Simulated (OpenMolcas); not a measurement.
# Pa³⁺ among point charges: CASSCF levels and susceptibility

How does a field of 8 point charges split the states of Pa³⁺, and what χT follows?

Program: OpenMolcas 26.06. Level of theory: state-averaged CASSCF, spin-orbit coupling by RASSI with atomic mean-field integrals. These are calculated values, not measurements, unless marked.

### Step 1. Starting point

| Item | Value |
| --- | --- |
| Species | Pa³⁺ (protactinium, Z = 91, 88 electrons) |
| Basis | ANO-RCC-VDZP [8s7p5d3f1g], 84 functions |
| Scalar Hamiltonian | DKH2, point nucleus |
| Inactive shells | 1s 2s 2p 3s 3p 3d 4s 4p 4d 4f 5s 5p 5d 6s 6p |
| Active space | 2 electrons in 7 orbitals (5f) |
| Some configurations of this space | 5f² |
| Orbitals | optimised for the highest spin of each parity, averaged over all roots |

The outer shells:

5f2
```
5f [↑ ][↑ ][  ][  ][  ][  ][  ]
```


The work runs as a chain of OpenMolcas steps in one folder; each step below is one input file. Labels, J, g values, rates, χT and fits are worked out afterwards by a script from the matrices that RASSI stores.

### Step 2. GATEWAY and SEWARD: basis and integrals

a.inp

```
&GATEWAY
Coord
1

Pa 0.0 0.0 0.0
Basis=ANO-RCC-VDZP
Group=NoSym
NoMove
AngMom=0.0 0.0 0.0
AMFI
XField
8 Angstrom 0
1.984711 0.822094 1.635569 -1.000000
-0.822094 1.984711 1.635569 -1.000000
-1.984711 -0.822094 1.635569 -1.000000
0.822094 -1.984711 1.635569 -1.000000
1.984711 -0.822094 -1.635569 -1.000000
0.822094 1.984711 -1.635569 -1.000000
-1.984711 0.822094 -1.635569 -1.000000
-0.822094 -1.984711 -1.635569 -1.000000
&SEWARD
```

On the command line:

```bash
> OMP_NUM_THREADS=1 MOLCAS_MEM=2252 MOLCAS_PROJECT=a pymolcas a.inp > a.log
```

The log of the run:

```text
Basis set label: PA.ANO-RCC...8S7P5D3F1G.

      Electronic valence basis set:
      ------------------
      Associated Effective Charge  91.000000 au
      Associated Actual Charge     91.000000 au
      Nuclear Model: Point charge

      Shell  nPrim  nBasis  Cartesian Spherical Contaminant
         s      27       8        X
         p      24       7        X
         d      18       5                 X
         f      14       3                 X
         g       6       1                 X
                  Relativistic Douglas-Kroll-Hess integrals:
                    - DKH order of Hamiltonian: 2
                    - DKH order of Properties : 0
                  Atomic mean-field integrals
```

### Step 3. Reference wave functions, triplets, 21 roots

a.inp

```
&RASSCF
FileOrb=start.orb
Symmetry=1
Spin=3
nActEl=2 0 0
Inactive=43
Ras2=7
CIRoot=21 21 1
SDav=21
CIMx=300
Iter=120 100
PrWF=0.3
OrbListing=Nothing
MaxOrb=0
>>> COPY $Project.JobIph JOB001
```

On the command line:

```bash
> OMP_NUM_THREADS=1 MOLCAS_MEM=2252 MOLCAS_PROJECT=a pymolcas a.inp > a.log
```

start.orb holds the contracted functions of the basis, ordered by shell, or the orbitals of the step before.

The log of the run, cut to the lines that bear on the results:

```text
[...]
      Number of active orbitals                  7
[...]
      Spin quantum number                      1.0
[...]
      Active orbitals                            7
[...]
      Number of CSFs                            21
      Number of root(s) required                21
[...]
      Convergence after 16 iterations
[...]
      Natural orbitals and occupation numbers for root  1
      sym 1:   0.500000   0.000000   0.500000  -0.000000   0.500000  -0.000000   0.500000
      Natural orbitals and occupation numbers for root  2
      sym 1:   0.500000  -0.000000   0.500000  -0.000000   0.500000  -0.000000   0.500000
      Natural orbitals and occupation numbers for root  3
      sym 1:   0.786548   0.106661   0.106792   0.786548   0.106661   0.106792  -0.000000
::    RASSCF root number  1 Total energy: -27181.20252654
::    RASSCF root number  2 Total energy: -27181.20252305
::    RASSCF root number  3 Total energy: -27181.20160708
[...]
::    RASSCF root number 18 Total energy: -27181.18045930
::    RASSCF root number 19 Total energy: -27181.11695533
::    RASSCF root number 20 Total energy: -27181.11340182
::    RASSCF root number 21 Total energy: -27181.11340182
```

### Step 4. CASSCF: singlets, 28 roots

a.inp

```
&RASSCF
FileOrb=start.orb
Symmetry=1
Spin=1
nActEl=2 0 0
Inactive=43
Ras2=7
CIRoot=28 28 1
SDav=28
CIMx=300
Iter=120 100
PrWF=0.3
OrbListing=Nothing
MaxOrb=0
CIOnly
>>> COPY $Project.JobIph JOB002
```

The log of the run, cut to the lines that bear on the results:

```text
[...]
      Number of active orbitals                  7
[...]
      Spin quantum number                      0.0
[...]
      Active orbitals                            7
[...]
      Number of CSFs                            28
      Number of root(s) required                28
[...]
      Natural orbitals and occupation numbers for root  1
      sym 1:   0.000000   0.071847   0.071853   0.856300   0.071853   0.071847   0.856300
      Natural orbitals and occupation numbers for root  2
      sym 1:   0.856300   0.071853   0.071847   0.856300   0.071853   0.071847   0.000000
      Natural orbitals and occupation numbers for root  3
      sym 1:   0.027462   0.181129   0.791408   0.027462   0.791408   0.000000   0.181129
::    RASSCF root number  1 Total energy: -27181.17941244
::    RASSCF root number  2 Total energy: -27181.17941244
::    RASSCF root number  3 Total energy: -27181.17896017
[...]
::    RASSCF root number 25 Total energy: -27181.11843610
::    RASSCF root number 26 Total energy: -27181.11843610
::    RASSCF root number 27 Total energy: -27181.11812982
::    RASSCF root number 28 Total energy: -27181.00395701
```

CIOnly: the orbitals of an earlier block are kept, and only the CI is solved.

### Step 5. State interaction with spin-orbit coupling

a.inp

```
&RASSI
NrOfJobIphs=2 21 28
1 2 3 4 5 6 7 8 9 10 11 12 13 14 15 16 17 18 19 20 21
1 2 3 4 5 6 7 8 9 10 11 12 13 14 15 16 17 18 19 20 21 22 23 24 25 26 27
28
IphNames
JOB001
JOB002
EJob
SpinOrbit
DIPRint=1.0
SOCoupling=1000.0
Subsets=2
Property=9
'ANGMOM' 1 'ANGMOM' 2 'ANGMOM' 3 'MLTPL  1' 1 'MLTPL  1' 2 'MLTPL  1' 3
'AMFI' 1 'AMFI' 2 'AMFI' 3
SOProperty=3
'ANGMOM' 1 'ANGMOM' 2 'ANGMOM' 3
```

On the command line:

```bash
> OMP_NUM_THREADS=1 MOLCAS_MEM=2252 MOLCAS_PROJECT=a pymolcas a.inp > a.log
```

The log of the run, cut to the lines that bear on the results:

```text
SPIN-FREE ENERGIES:
  (Shifted by EMIN (a.u.) =     -27181.2025265446)
 SF State       Relative EMIN(au)   Rel lowest level(eV)    D:o, cm**(-1)      L_eff
     1             0.0000000000        0.0000000000              0.0000         5.0
     2             0.0000034909        0.0000949935              0.7662         5.0
     3             0.0009194604        0.0250197908            201.7982         5.0
     4             0.0009194604        0.0250197908            201.7982         5.0
     5             0.0022475063        0.0611577630            493.2706         5.0
     6             0.0022475063        0.0611577630            493.2706         5.0
     7             0.0028570007        0.0777429487            627.0392         4.9
     8             0.0028570017        0.0777429769            627.0394         4.9
     9             0.0044201365        0.1202780404            970.1078         5.0
    10             0.0044201365        0.1202780404            970.1078         5.0
[...]
Eigenvalues of complex Hamiltonian:
   -----------------------------------
  (Shifted by EMIN (a.u.) =     -27181.2025265446)
 SO State       Relative EMIN(au)   Rel lowest level(eV)    D:o, cm**(-1)     J-value
     1            -0.0256809228        0.0000000000              0.0000         2.8
     2            -0.0256809228        0.0000000000              0.0000         2.8
     3            -0.0243014928        0.0375362018            302.7499         1.6
     4            -0.0242905396        0.0378342542            305.1538         1.6
     5            -0.0242593969        0.0386816907            311.9889         3.5
     6            -0.0242593962        0.0386817086            311.9890         3.5
     7            -0.0223783478        0.0898676434            724.8314         3.9
     8            -0.0223783478        0.0898676433            724.8314         3.9
     9            -0.0216819826        0.1088167055            877.6659         4.0
    10            -0.0029909149        0.6174265685           4979.8811         3.3
    11            -0.0029662331        0.6180981936           4985.2981         3.3
[...]
```

Time for these steps: 15 s (1 thread, shared host).

Spin-free states:

```csv
state,degeneracy,E (cm-1),free-ion L (%)
triplet,1,0,H (100)
triplet,1,1,H (100)
triplet,2,202,H (98)
triplet,2,493,H (100)
triplet,2,627,H (98)
triplet,2,970,H (100)
triplet,1,1064,H (100)
triplet,2,4329,F (98)
triplet,2,4546,F (100)
triplet,1,4696,F (99)
triplet,2,4843,F (98)
singlet,2,5073,G (100)
singlet,2,5172,G (100)
singlet,1,5195,G (99)
singlet,1,5358,G (99)
singlet,2,5624,G (100)
singlet,1,5747,G (100)
singlet,1,14164,D (99)
singlet,2,15006,D (99)
singlet,2,15304,D (98)
singlet,2,16554,I (100)
singlet,2,17937,I (100)
singlet,1,18154,I (99)
singlet,2,18210,I (98)
```

With spin-orbit coupling:

| E (cm-1) | Degeneracy | 2S+1 | J | abs mJ (%) | g |
| --- | --- | --- | --- | --- | --- |
| 0.0 | 2 | 3 | 3.99 | 3 (100) | 0.00 0.00 4.82 |
| 302.7 | 1 | 3 | 3.97 | 4 (100) |  |
| 305.2 | 1 | 3 | 3.97 | 4 (100) |  |
| 312.0 | 2 | 3 | 3.97 | 2 (100) | 0.00 0.00 3.13 |
| 724.8 | 2 | 3 | 3.98 | 1 (100) | 0.00 0.00 1.54 |
| 877.7 | 1 | 3 | 3.98 | 0 (100) |  |
| 4980 | 1 | 3 | 4.98 | 4 (100) |  |
| 4985 | 1 | 3 | 4.98 | 4 (100) |  |
| 5134 | 2 | 3 | 4.96 | 3 (100) | 0.00 0.00 6.13 |
| 5216 | 2 | 3 | 4.97 | 5 (100) | 0.00 0.00 10.34 |
| 5388 | 2 | 3 | 4.76 | 2 (100) | 0.00 0.00 3.98 |
| 5484 | 2 | 3 | 3.93 | 1 (100) | 0.00 0.00 1.69 |
| 5794 | 1 | 3 | 1.99 | 0 (100) |  |
| 5800 | 1 | 3 | 4.98 | 0 (100) |  |
| 5991 | 2 | 3 | 3.57 | 1 (100) | 0.00 0.00 1.59 |
| 5997 | 2 | 3 | 2.42 | 2 (100) | 0.00 0.00 2.95 |
| 8822 | 2 | 3 | 4.16 | 3 (100) | 0.00 0.00 6.84 |
| 8972 | 1 | 3 | 4.63 | 4 (100) |  |
| 9038 | 1 | 3 | 4.75 | 4 (100) |  |
| 9071 | 2 | 3 | 4.06 | 2 (100) | 0.00 0.00 4.05 |
| 9245 | 2 | 3 | 3.46 | 1 (100) | 0.00 0.00 1.51 |
| 9326 | 2 | 3 | 3.23 | 2 (100) | 0.00 0.00 4.67 |
| 9385 | 1 | 3 | 2.99 | 0 (100) |  |
| 9473 | 1 | 3 | 3.98 | 0 (100) |  |

Principal g values are given for doublets only; a zero marks a field direction without first-order Zeeman splitting.

Powder χT (cm³ K/mol): 0.73 at 2 K, 0.75 at 5 K, 0.77 at 10 K, 0.81 at 20 K, 0.93 at 50 K, 1.13 at 100 K, 1.28 at 150 K, 1.39 at 200 K, 1.46 at 250 K, 1.51 at 300 K.

Stevens parameters of the J = 4 multiplet, 878 cm⁻¹ wide (cm⁻¹): B20 = -1.088e+01, B40 = 2.538e-01, B60 = 2.224e-05.

Orbitals of the lowest block (energies include the constant potential of the surroundings):

```
shell     space  energy (hartree)  mean occupation  ⟨r²⟩ (bohr²)
   1s  inactive        -4148.7658            2.000      0.000241
   2s  inactive         -779.3617            2.000       0.00396
   2p  inactive         -656.0616            6.000       0.00350
   3s  inactive         -198.5881            2.000        0.0258
   3p  inactive         -163.5810            6.000        0.0273
   3d  inactive         -130.0423           10.000        0.0230
   4s  inactive          -51.3174            2.000         0.120
   4p  inactive          -39.6218            6.000         0.138
   4d  inactive          -26.7869           10.000         0.152
   4f  inactive          -13.3318           14.000         0.153
   5s  inactive          -11.2196            2.000         0.528
   5p  inactive           -7.5069            6.000         0.661
   5d  inactive           -3.1694           10.000         0.938
   5f      RAS2                              2.000          2.66
   6s  inactive           -1.2764            2.000          2.62
   6p  inactive           -0.2675            6.000          3.73
```

### Step 6. Outcome

| quantity | value |
| --- | --- |
| method | CASSCF |
| spin-free ground state | triplet, 1-fold in its orbital part |
| first state of the same spin within the active space | triplet at 0.766 cm⁻¹ |
| lowest level | 2-fold, g = 0.00, 0.00, 4.82 |
| next level | 302.7 cm⁻¹ |
| χT at 300 K | 1.51 cm³ K/mol |
| effective moment at 300 K | 3.47 μB |

**Reading.** The spin-free ground state (triplet) comes to 100 % from free-ion H terms and keeps the highest spin of the shell. The singlets rest on orbitals optimised for another spin in at least one step, which raises them against the optimised states. This is an electrostatic model: the charges have no orbitals.

The OpenMolcas run behind this took 15 s of wall time on one thread (processor not recorded).
